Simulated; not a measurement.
# C6H16O2Si: single points with varied inputs, part 2 of 2

Gaussian basis; the settings change from run to run. The steps go on from the part before.

## (7) HF/aug-pcseg-2

File in.yaml:

```yaml
crystal:
  periodic: [false, false, false]
  atoms:
    - {symbol: C, position_ang: [1.746372, -0.515831, -2.677861]}
    - {symbol: C, position_ang: [0.824896, 0.360889, -1.865905]}
    - {symbol: O, position_ang: [-0.183144, -0.434000, -1.276503]}
    - {symbol: Si, position_ang: [-1.126601, 0.069728, -0.023226]}
    - {symbol: C, position_ang: [-2.242182, -1.369887, 0.337230]}
    - {symbol: C, position_ang: [-2.036444, 1.636807, -0.427445]}
    - {symbol: O, position_ang: [-0.182114, 0.454510, 1.270744]}
    - {symbol: C, position_ang: [0.692081, -0.459102, 1.900478]}
    - {symbol: C, position_ang: [1.689048, 0.297790, 2.743243]}
    - {symbol: H, position_ang: [1.186494, -1.042462, -3.453373]}
    - {symbol: H, position_ang: [2.523092, 0.084930, -3.157498]}
    - {symbol: H, position_ang: [2.228486, -1.260161, -2.040476]}
    - {symbol: H, position_ang: [1.393908, 0.892350, -1.091365]}
    - {symbol: H, position_ang: [0.365455, 1.122274, -2.509822]}
    - {symbol: H, position_ang: [-2.893445, -1.158304, 1.188874]}
    - {symbol: H, position_ang: [-2.872504, -1.595950, -0.526132]}
    - {symbol: H, position_ang: [-1.660617, -2.266307, 0.566124]}
    - {symbol: H, position_ang: [-2.671473, 1.506323, -1.307176]}
    - {symbol: H, position_ang: [-2.670433, 1.942040, 0.408439]}
    - {symbol: H, position_ang: [-1.337916, 2.452868, -0.628126]}
    - {symbol: H, position_ang: [1.215519, -1.066430, 1.149925]}
    - {symbol: H, position_ang: [0.114242, -1.148932, 2.529468]}
    - {symbol: H, position_ang: [2.287158, 0.967579, 2.121640]}
    - {symbol: H, position_ang: [2.362764, -0.394407, 3.254352]}
    - {symbol: H, position_ang: [1.174057, 0.899488, 3.494891]}
basis:
  gaussian: {orbitals: aug-pcseg-2}
hamiltonian: {xc: {name: HF}}
output: {forces: true}
```

Command:

```console
$ dft run in.yaml --threads 4 --pin off --events-out ev --progress --plain --max-ram 66560MiB --backend cuda --devices 0, --max-vram 37GiB
```

The log of the run, cut to the lines that bear on the results:

```text
Functional definition: HF
  name "HF"
  cite "Fock, Z. Phys. 61, 126 (1930) doi:10.1007/BF01340294"
  parent pbe
[...]
3491 factors; their error is unknown
[...]
mean field -18380.10822292 eV, -675.4565187075 hartree, gradient 5.2e-6 eV, S^2 0.000000; 0 other end points of the search recorded, 0 dependent functions left out
[...]
reference -18380.10822292 eV, -675.4565187075 hartree; 41, 41 occupied and 745, 745 virtual orbitals, 3491 factors
Total energy: -18380.10822292 eV, -675.4565187075 hartree
Atom 0 at     1.746372    -0.515831    -2.677861 Å, force     0.245521    -0.264308    -0.229113 eV/Å
Atom 1 at     0.824896     0.360889    -1.865905 Å, force    -0.223681     0.266417     0.153013 eV/Å
Atom 2 at    -0.183144    -0.434000    -1.276503 Å, force     0.027204     0.625384     0.330435 eV/Å
[...]
Atom 15 at    -2.872504    -1.595950    -0.526132 Å, force     0.162956     0.053070     0.240963 eV/Å
Atom 16 at    -1.660617    -2.266307     0.566124 Å, force    -0.180557     0.233832    -0.059344 eV/Å
Atom 17 at    -2.671473     1.506323    -1.307176 Å, force     0.146681     0.074247     0.227464 eV/Å
Atom 18 at    -2.670433     1.942040     0.408439 Å, force     0.165339    -0.073614    -0.233839 eV/Å
Atom 19 at    -1.337916     2.452868    -0.628126 Å, force    -0.210841    -0.209394     0.050771 eV/Å
Atom 20 at     1.215519    -1.066430     1.149925 Å, force    -0.213378     0.255575     0.297113 eV/Å
Atom 21 at     0.114242    -1.148932     2.529468 Å, force     0.214040     0.287575    -0.253321 eV/Å
Atom 22 at     2.287158     0.967579     2.121640 Å, force    -0.174419    -0.200020     0.200491 eV/Å
Atom 23 at     2.362764    -0.394407     3.254352 Å, force    -0.191604     0.194684    -0.146743 eV/Å
Atom 24 at     1.174057     0.899488     3.494891 Å, force     0.166289    -0.183344    -0.226031 eV/Å
Dipole moment:     0.116696    -0.007387     0.002444 e Å
```

Wall time 8.5 s (1 × H100 (card shared with other runs) with 4 threads of AMD EPYC 7R13, shared host); peak host memory 1.5 GiB.

Largest force 0.708 eV/Å, dipole 0.56 D.

## (8) wB97M-V/aug-pcseg-2

This run has charge +1, multiplicity 2, atoms shaken by 0.15 Å.

File in.yaml:

```yaml
crystal:
  periodic: [false, false, false]
  atoms:
    - {symbol: C, position_ang: [1.657656, -0.627078, -2.811012]}
    - {symbol: C, position_ang: [0.893738, 0.458969, -1.563144]}
    - {symbol: O, position_ang: [-0.302283, -0.393570, -1.270139]}
    - {symbol: Si, position_ang: [-0.970643, 0.138555, 0.271804]}
    - {symbol: C, position_ang: [-2.208262, -1.247053, 0.344597]}
    - {symbol: C, position_ang: [-2.181364, 1.616360, -0.535274]}
    - {symbol: O, position_ang: [-0.153177, 0.518567, 1.112993]}
    - {symbol: C, position_ang: [0.864810, -0.523649, 1.872059]}
    - {symbol: C, position_ang: [1.629522, 0.011620, 2.674863]}
    - {symbol: H, position_ang: [1.145865, -0.771491, -3.363940]}
    - {symbol: H, position_ang: [2.289835, -0.113709, -3.203874]}
    - {symbol: H, position_ang: [2.135886, -1.343905, -2.138341]}
    - {symbol: H, position_ang: [1.202315, 0.908068, -1.381755]}
    - {symbol: H, position_ang: [0.368024, 1.138460, -2.602408]}
    - {symbol: H, position_ang: [-3.095062, -1.181670, 1.152063]}
    - {symbol: H, position_ang: [-2.768036, -1.515999, -0.470737]}
    - {symbol: H, position_ang: [-1.682022, -2.001294, 0.743913]}
    - {symbol: H, position_ang: [-2.711933, 1.525930, -1.053348]}
    - {symbol: H, position_ang: [-2.420799, 1.769280, 0.591358]}
    - {symbol: H, position_ang: [-1.372360, 2.355421, -0.633186]}
    - {symbol: H, position_ang: [1.239209, -1.215631, 1.122844]}
    - {symbol: H, position_ang: [0.286335, -1.021918, 2.465827]}
    - {symbol: H, position_ang: [2.228420, 0.704558, 2.143524]}
    - {symbol: H, position_ang: [2.268048, -0.429241, 3.294360]}
    - {symbol: H, position_ang: [1.285649, 1.070764, 3.419618]}
basis:
  gaussian: {orbitals: aug-pcseg-2}
total_charge: 1
magnetization: {spin_polarized: true, initial_magnetization: 1}
hamiltonian: {xc: {name: wB97M-V}}
output: {forces: true}
```

Same command.

The log of the run:

```text
Functional definition: wB97M-V
  name "wB97M-V"
  cite "Mardirossian & Head-Gordon, J. Chem. Phys. 144, 214110 (2016) doi:10.1063/1.4952647"
  cite "Becke, J. Chem. Phys. 107, 8554 (1997) doi:10.1063/1.475007"
  cite "Vydrov & Van Voorhis, J. Chem. Phys. 133, 244103 (2010) doi:10.1063/1.3521275"
  # Of w^i u^j: cxij and so on, Table III.
  parameter omega = 0.3/bohr
  parameter cx = 0.15
  parameter cx01 = 1.007
  parameter cx10 = 0.259
  parameter css00 = 0.443
  parameter css04 = -1.437
  parameter css10 = -4.535
  parameter css20 = -3.390
  parameter css43 = 4.278
  parameter cos00 = 1.000
  parameter cos10 = 1.358
  parameter cos20 = 2.924
  parameter cos21 = -8.812
  parameter cos60 = -1.390
  parameter cos61 = 9.142
  parameter b = 6.0
  parameter c = 0.01
  gx(w, u) = 1 - cx + cx01*u + cx10*w
  gss(w, u) = css00 + css04*u^4 + css10*w + css20*w^2 + css43*w^4*u^3
  gos(w, u) = cos00 + cos10*w + (cos20 + cos21*u)*w^2 + (cos60 + cos61*u)*w^6
  exchange = spin_sum(e_x_unif_sr(omega)*gx(b97_w, b97_u_x)) + cx*exact_x_sr(omega) + exact_x_lr(omega)
  correlation = spin_sum(e_c_pw_mod_same_spin*gss(b97_w, b97_u_same))
      + integral(e_c_pw_mod_opposite_spin*gos(b97_w_opposite, b97_u_opposite)) + vv10(b, c)
2935 factors; their error is unknown
1278 factors; integrals over basis functions are off by at most 2.8e-5 eV
mean field evaluation 1: about -18385.7026 eV, gradient 7.9e1 eV
mean field evaluation 2: about -18396.6962 eV, gradient 6.1e1 eV
mean field evaluation 4: about -18410.4433 eV, gradient 3.8e0 eV
mean field evaluation 8: about -18410.5283 eV, gradient 1.0e0 eV
mean field evaluation 16: about -18410.4911 eV, gradient 2.0e-2 eV
mean field evaluation 32: about -18410.4911 eV, gradient 3.1e-5 eV
mean field -18410.49108993 eV, -676.5730684759 hartree, gradient 3.1e-5 eV, S^2 0.759180; 2 other end points of the search recorded, 0 dependent functions left out
the calculation of the forces begins
reference -18410.49119672 eV, -676.5730724004 hartree; 41, 40 occupied and 745, 746 virtual orbitals, 2935 factors
Total energy: -18410.49119672 eV, -676.5730724004 hartree
Atom 0 at     1.657656    -0.627078    -2.811012 Å, force    13.168063     2.996445    28.561981 eV/Å
Atom 1 at     0.893738     0.458969    -1.563144 Å, force   -58.593869   -82.569538   -44.925839 eV/Å
Atom 2 at    -0.302283    -0.393570    -1.270139 Å, force     2.181103     3.857948     2.953242 eV/Å
Atom 3 at    -0.970643     0.138555     0.271804 Å, force   -29.084217   -13.642463   -31.610858 eV/Å
Atom 4 at    -2.208262    -1.247053     0.344597 Å, force    -3.031737     3.103689     3.990323 eV/Å
Atom 5 at    -2.181364     1.616360    -0.535274 Å, force    26.428112     5.125252    27.200370 eV/Å
Atom 6 at    -0.153177     0.518567     1.112993 Å, force    28.710265    10.864430    29.195500 eV/Å
Atom 7 at     0.864810    -0.523649     1.872059 Å, force    -7.643715    -4.315223    -9.581981 eV/Å
Atom 8 at     1.629522     0.011620     2.674863 Å, force     7.860462    14.871270     7.867595 eV/Å
Atom 9 at     1.145865    -0.771491    -3.363940 Å, force   -20.882377    -6.884956   -20.483236 eV/Å
Atom 10 at     2.289835    -0.113709    -3.203874 Å, force     8.008028     6.144683    -4.141776 eV/Å
Atom 11 at     2.135886    -1.343905    -2.138341 Å, force    -0.521900    -0.474150    -0.985603 eV/Å
Atom 12 at     1.202315     0.908068    -1.381755 Å, force    55.463456    79.950208    37.050629 eV/Å
Atom 13 at     0.368024     1.138460    -2.602408 Å, force     1.302398    -1.616762     2.888925 eV/Å
Atom 14 at    -3.095062    -1.181670     1.152063 Å, force     2.050414     0.501425    -1.408994 eV/Å
Atom 15 at    -2.768036    -1.515999    -0.470737 Å, force    -0.571024    -0.468130    -2.497339 eV/Å
Atom 16 at    -1.682022    -2.001294     0.743913 Å, force     1.957556    -3.351957     1.005800 eV/Å
Atom 17 at    -2.711933     1.525930    -1.053348 Å, force   -24.508895    -4.520199   -23.782010 eV/Å
Atom 18 at    -2.420799     1.769280     0.591358 Å, force    -0.703268    -0.346552    -1.858657 eV/Å
Atom 19 at    -1.372360     2.355421    -0.633186 Å, force    -0.395485    -0.210853    -0.946408 eV/Å
Atom 20 at     1.239209    -1.215631     1.122844 Å, force     0.154270     0.531353    -0.597286 eV/Å
Atom 21 at     0.286335    -1.021918     2.465827 Å, force    -5.079056    -3.540083     2.244121 eV/Å
Atom 22 at     2.228420     0.704558     2.143524 Å, force     1.836608     0.504950    -0.797221 eV/Å
Atom 23 at     2.268048    -0.429241     3.294360 Å, force     2.185358    -2.777575     2.332113 eV/Å
Atom 24 at     1.285649     1.070764     3.419618 Å, force    -0.290551    -3.733213    -1.673389 eV/Å
Dipole moment:     0.165806     0.175879     0.471306 e Å
```

Wall time 23 s (1 × H100 (card shared with other runs) with 4 threads of AMD EPYC 7R13, shared host); peak host memory 2 GiB.

Largest force 110.767 eV/Å, ⟨S²⟩ 0.759.

## (9) r2SCAN0/def2-TZVP

Options: atoms shaken by 0.03 Å, density fitting with cc-pVTZ-jkfit, D4 dispersion, the search for lower states set to light.

File in.yaml:

```yaml
crystal:
  periodic: [false, false, false]
  atoms:
    - {symbol: C, position_ang: [1.760955, -0.486215, -2.661339]}
    - {symbol: C, position_ang: [0.827388, 0.358569, -1.821187]}
    - {symbol: O, position_ang: [-0.150533, -0.405061, -1.272145]}
    - {symbol: Si, position_ang: [-1.125024, 0.066433, -0.008573]}
    - {symbol: C, position_ang: [-2.246282, -1.339945, 0.388315]}
    - {symbol: C, position_ang: [-2.038900, 1.659013, -0.356430]}
    - {symbol: O, position_ang: [-0.203348, 0.451112, 1.291635]}
    - {symbol: C, position_ang: [0.694964, -0.426980, 1.932113]}
    - {symbol: C, position_ang: [1.716952, 0.314496, 2.709251]}
    - {symbol: H, position_ang: [1.110073, -1.092427, -3.468620]}
    - {symbol: H, position_ang: [2.445014, 0.131451, -3.149651]}
    - {symbol: H, position_ang: [2.171080, -1.310910, -2.027009]}
    - {symbol: H, position_ang: [1.358423, 0.928540, -1.085978]}
    - {symbol: H, position_ang: [0.342910, 1.129066, -2.547618]}
    - {symbol: H, position_ang: [-2.932471, -1.116711, 1.155969]}
    - {symbol: H, position_ang: [-2.880805, -1.583020, -0.502334]}
    - {symbol: H, position_ang: [-1.659615, -2.268325, 0.544453]}
    - {symbol: H, position_ang: [-2.652916, 1.524243, -1.330364]}
    - {symbol: H, position_ang: [-2.639151, 1.966020, 0.390182]}
    - {symbol: H, position_ang: [-1.382939, 2.421237, -0.566322]}
    - {symbol: H, position_ang: [1.234271, -1.120142, 1.136704]}
    - {symbol: H, position_ang: [0.124251, -1.086773, 2.551912]}
    - {symbol: H, position_ang: [2.298287, 0.947866, 2.089275]}
    - {symbol: H, position_ang: [2.285760, -0.383457, 3.270509]}
    - {symbol: H, position_ang: [1.177143, 0.907546, 3.483433]}
basis:
  gaussian: {orbitals: def2-TZVP, fitting: {mean_field: cc-pVTZ-jkfit}}
hamiltonian: {xc: {name: r2SCAN0}, dispersion: d4}
scf: {lower_state_search: light}
output: {forces: true}
```

Launched as before.

The log of the run, cut to the lines that bear on the results:

```text
Functional definition: r2SCAN0
  name "r2SCAN0"
  cite "Bursch, Neugebauer, Ehlert & Grimme, J. Chem. Phys. 156, 134105 (2022) doi:10.1063/5.0086040"
  cite "Furness, Kaplan, Ning, Perdew & Sun, J. Phys. Chem. Lett. 11, 8208 (2020) doi:10.1021/acs.jpclett.0c02405"
  cite "Furness, Kaplan, Ning, Perdew & Sun, J. Phys. Chem. Lett. 11, 9248 (2020) doi:10.1021/acs.jpclett.0c03077"
  parent r2scan
[...]
1233 factors; integrals over basis functions are off by at most 6.8e-1 eV
[...]
mean field -18453.72954651 eV, -678.1620524470 hartree, gradient 2.6e-5 eV, S^2 0.000000; 0 other end points of the search recorded, 0 dependent functions left out
[...]
reference -18453.72956095 eV, -678.1620529777 hartree; 41, 41 occupied and 340, 340 virtual orbitals, 1233 factors
Total energy: -18453.92470587 eV, -678.1692244212 hartree
[...]
Atom 15 at    -2.880805    -1.583020    -0.502334 Å, force     0.541903     0.306976     0.577675 eV/Å
Atom 16 at    -1.659615    -2.268325     0.544453 Å, force    -0.453390     0.582685     0.348973 eV/Å
Atom 17 at    -2.652916     1.524243    -1.330364 Å, force     0.796435     0.188719     1.685454 eV/Å
Atom 18 at    -2.639151     1.966020     0.390182 Å, force    -2.197573     0.833326     2.573814 eV/Å
Atom 19 at    -1.382939     2.421237    -0.566322 Å, force     1.723267     1.797013    -0.454027 eV/Å
Atom 20 at     1.234271    -1.120142     1.136704 Å, force    -1.020759     1.294802     1.371439 eV/Å
Atom 21 at     0.124251    -1.086773     2.551912 Å, force    -0.255929    -0.492181     0.561776 eV/Å
Atom 22 at     2.298287     0.947866     2.089275 Å, force     0.645732     0.511607    -0.379655 eV/Å
Atom 23 at     2.285760    -0.383457     3.270509 Å, force     0.929411    -0.562797     0.243132 eV/Å
Atom 24 at     1.177143     0.907546     3.483433 Å, force     0.483037    -0.060486    -0.671034 eV/Å
Dipole moment:     0.053092    -0.031082     0.079493 e Å
```

Run time: 3.2 s. Hardware: 1 × H100 (card shared with other runs) with 4 threads of AMD EPYC 7R13, shared host; peak host memory 0.86 GiB.

Largest force 5.149 eV/Å, dipole 0.48 D.

## (10) B2PLYP/aug-pcseg-2

Options: relativity set to scalar.

File in.yaml:

```yaml
crystal:
  periodic: [false, false, false]
  atoms:
    - {symbol: C, position_ang: [1.746372, -0.515831, -2.677861]}
    - {symbol: C, position_ang: [0.824896, 0.360889, -1.865905]}
    - {symbol: O, position_ang: [-0.183144, -0.434000, -1.276503]}
    - {symbol: Si, position_ang: [-1.126601, 0.069728, -0.023226]}
    - {symbol: C, position_ang: [-2.242182, -1.369887, 0.337230]}
    - {symbol: C, position_ang: [-2.036444, 1.636807, -0.427445]}
    - {symbol: O, position_ang: [-0.182114, 0.454510, 1.270744]}
    - {symbol: C, position_ang: [0.692081, -0.459102, 1.900478]}
    - {symbol: C, position_ang: [1.689048, 0.297790, 2.743243]}
    - {symbol: H, position_ang: [1.186494, -1.042462, -3.453373]}
    - {symbol: H, position_ang: [2.523092, 0.084930, -3.157498]}
    - {symbol: H, position_ang: [2.228486, -1.260161, -2.040476]}
    - {symbol: H, position_ang: [1.393908, 0.892350, -1.091365]}
    - {symbol: H, position_ang: [0.365455, 1.122274, -2.509822]}
    - {symbol: H, position_ang: [-2.893445, -1.158304, 1.188874]}
    - {symbol: H, position_ang: [-2.872504, -1.595950, -0.526132]}
    - {symbol: H, position_ang: [-1.660617, -2.266307, 0.566124]}
    - {symbol: H, position_ang: [-2.671473, 1.506323, -1.307176]}
    - {symbol: H, position_ang: [-2.670433, 1.942040, 0.408439]}
    - {symbol: H, position_ang: [-1.337916, 2.452868, -0.628126]}
    - {symbol: H, position_ang: [1.215519, -1.066430, 1.149925]}
    - {symbol: H, position_ang: [0.114242, -1.148932, 2.529468]}
    - {symbol: H, position_ang: [2.287158, 0.967579, 2.121640]}
    - {symbol: H, position_ang: [2.362764, -0.394407, 3.254352]}
    - {symbol: H, position_ang: [1.174057, 0.899488, 3.494891]}
basis:
  gaussian: {orbitals: aug-pcseg-2}
hamiltonian: {xc: {name: B2PLYP}, pseudopotentials: {relativity: scalar}}
```

Launched as before.

The log of the run, cut to the lines that bear on the results:

```text
Functional definition: B2PLYP
  name "B2PLYP"
  cite "Grimme, J. Chem. Phys. 124, 034108 (2006) doi:10.1063/1.2148954"
  cite "Becke, Phys. Rev. A 38, 3098 (1988) doi:10.1103/PhysRevA.38.3098"
  cite "Lee, Yang & Parr, Phys. Rev. B 37, 785 (1988) doi:10.1103/PhysRevB.37.785"
[...]
4664 factors; integrals over basis functions are off by at most 8.5e-4 eV
[...]
mean field -18456.10086293 eV, -678.2491967183 hartree, gradient 9.5e-6 eV, S^2 0.000000; 0 other end points of the search recorded, 0 dependent functions left out
13 core orbitals not correlated: weight in the atoms' cores, before any rotation towards them, 1.000 or more for the frozen orbitals, at most 0.000 for the correlated occupied ones
reference -18456.10115835 eV, -678.2492075746 hartree; 28, 28 occupied and 745, 745 virtual orbitals, 4664 factors
second order -54.06931519 eV of doubles, -0.00000000 eV of singles
Total energy: -18470.69987345 eV, -678.7857004591 hartree
Relativity: scalar
```

It took 12 s on 1 × H100 (card shared with other runs) with 4 threads of AMD EPYC 7R13, shared host; peak host memory 10 GiB.

## (11) The runs in one table

| level | charge | multiplicity | geometry | functions | energy (eV) | time |
| --- | --- | --- | --- | --- | --- | --- |
| B97/aug-cc-pVDZ | 0 | 1 | shaken | 355 | -18453.218 | 14 s |
| PBE0/6-31G* | 0 | 1 | scaled | 171 | -18440.299 | 4.3 s |
| BLYP/cc-pVTZ | 0 | 1 | scaled | 498 | -18456.587 | 11 s |
| r2SCAN/cc-pVDZ | 0 | 1 | scaled | 210 | -18449.676 | 4.2 s |
| r2SCAN/STO-3G | 0 | 1 | relaxed | 65 | -18226.775 | 0.81 s |
| HF/aug-pcseg-2 | 0 | 1 | relaxed | 786 | -18380.108 | 8.5 s |
| wB97M-V/aug-pcseg-2 | 1 | 2 | shaken | 786 | -18410.491 | 23 s |
| r2SCAN0/def2-TZVP | 0 | 1 | shaken | 381 | -18453.925 | 3.2 s |
| B2PLYP/aug-pcseg-2 | 0 | 1 | relaxed | 786 | -18470.700 | 12 s |

## (12) What came out

What follows sums up all 2 parts.

| quantity | value |
| --- | --- |
| runs | 9 |
| quickest | r2SCAN/STO-3G, 0.81 s |
| slowest | wB97M-V/aug-pcseg-2, 23 s |
| spread of total energies, same state and geometry | 243.9 eV |
| dipole, same state and geometry | 0.13 to 0.56 D |

Run time spans a factor of 28, from r2SCAN/STO-3G to wB97M-V/aug-pcseg-2. The jobs differ in tasks and options as well as level. Total energies at one charge and spin differ by 244 eV between levels, so only differences within one level mean anything. Some of these runs are scalar-relativistic and others not, which shifts the totals of all-electron atoms past neon by eV; core potentials, where a basis has them, take the core out of the total altogether. At the PBE0-D4/def2-TZVP geometry and in the same state, runs without warnings or point charges leave forces up to 2.57 eV/Å (r2SCAN/STO-3G), against 5.1 eV/Å where the atoms were moved.
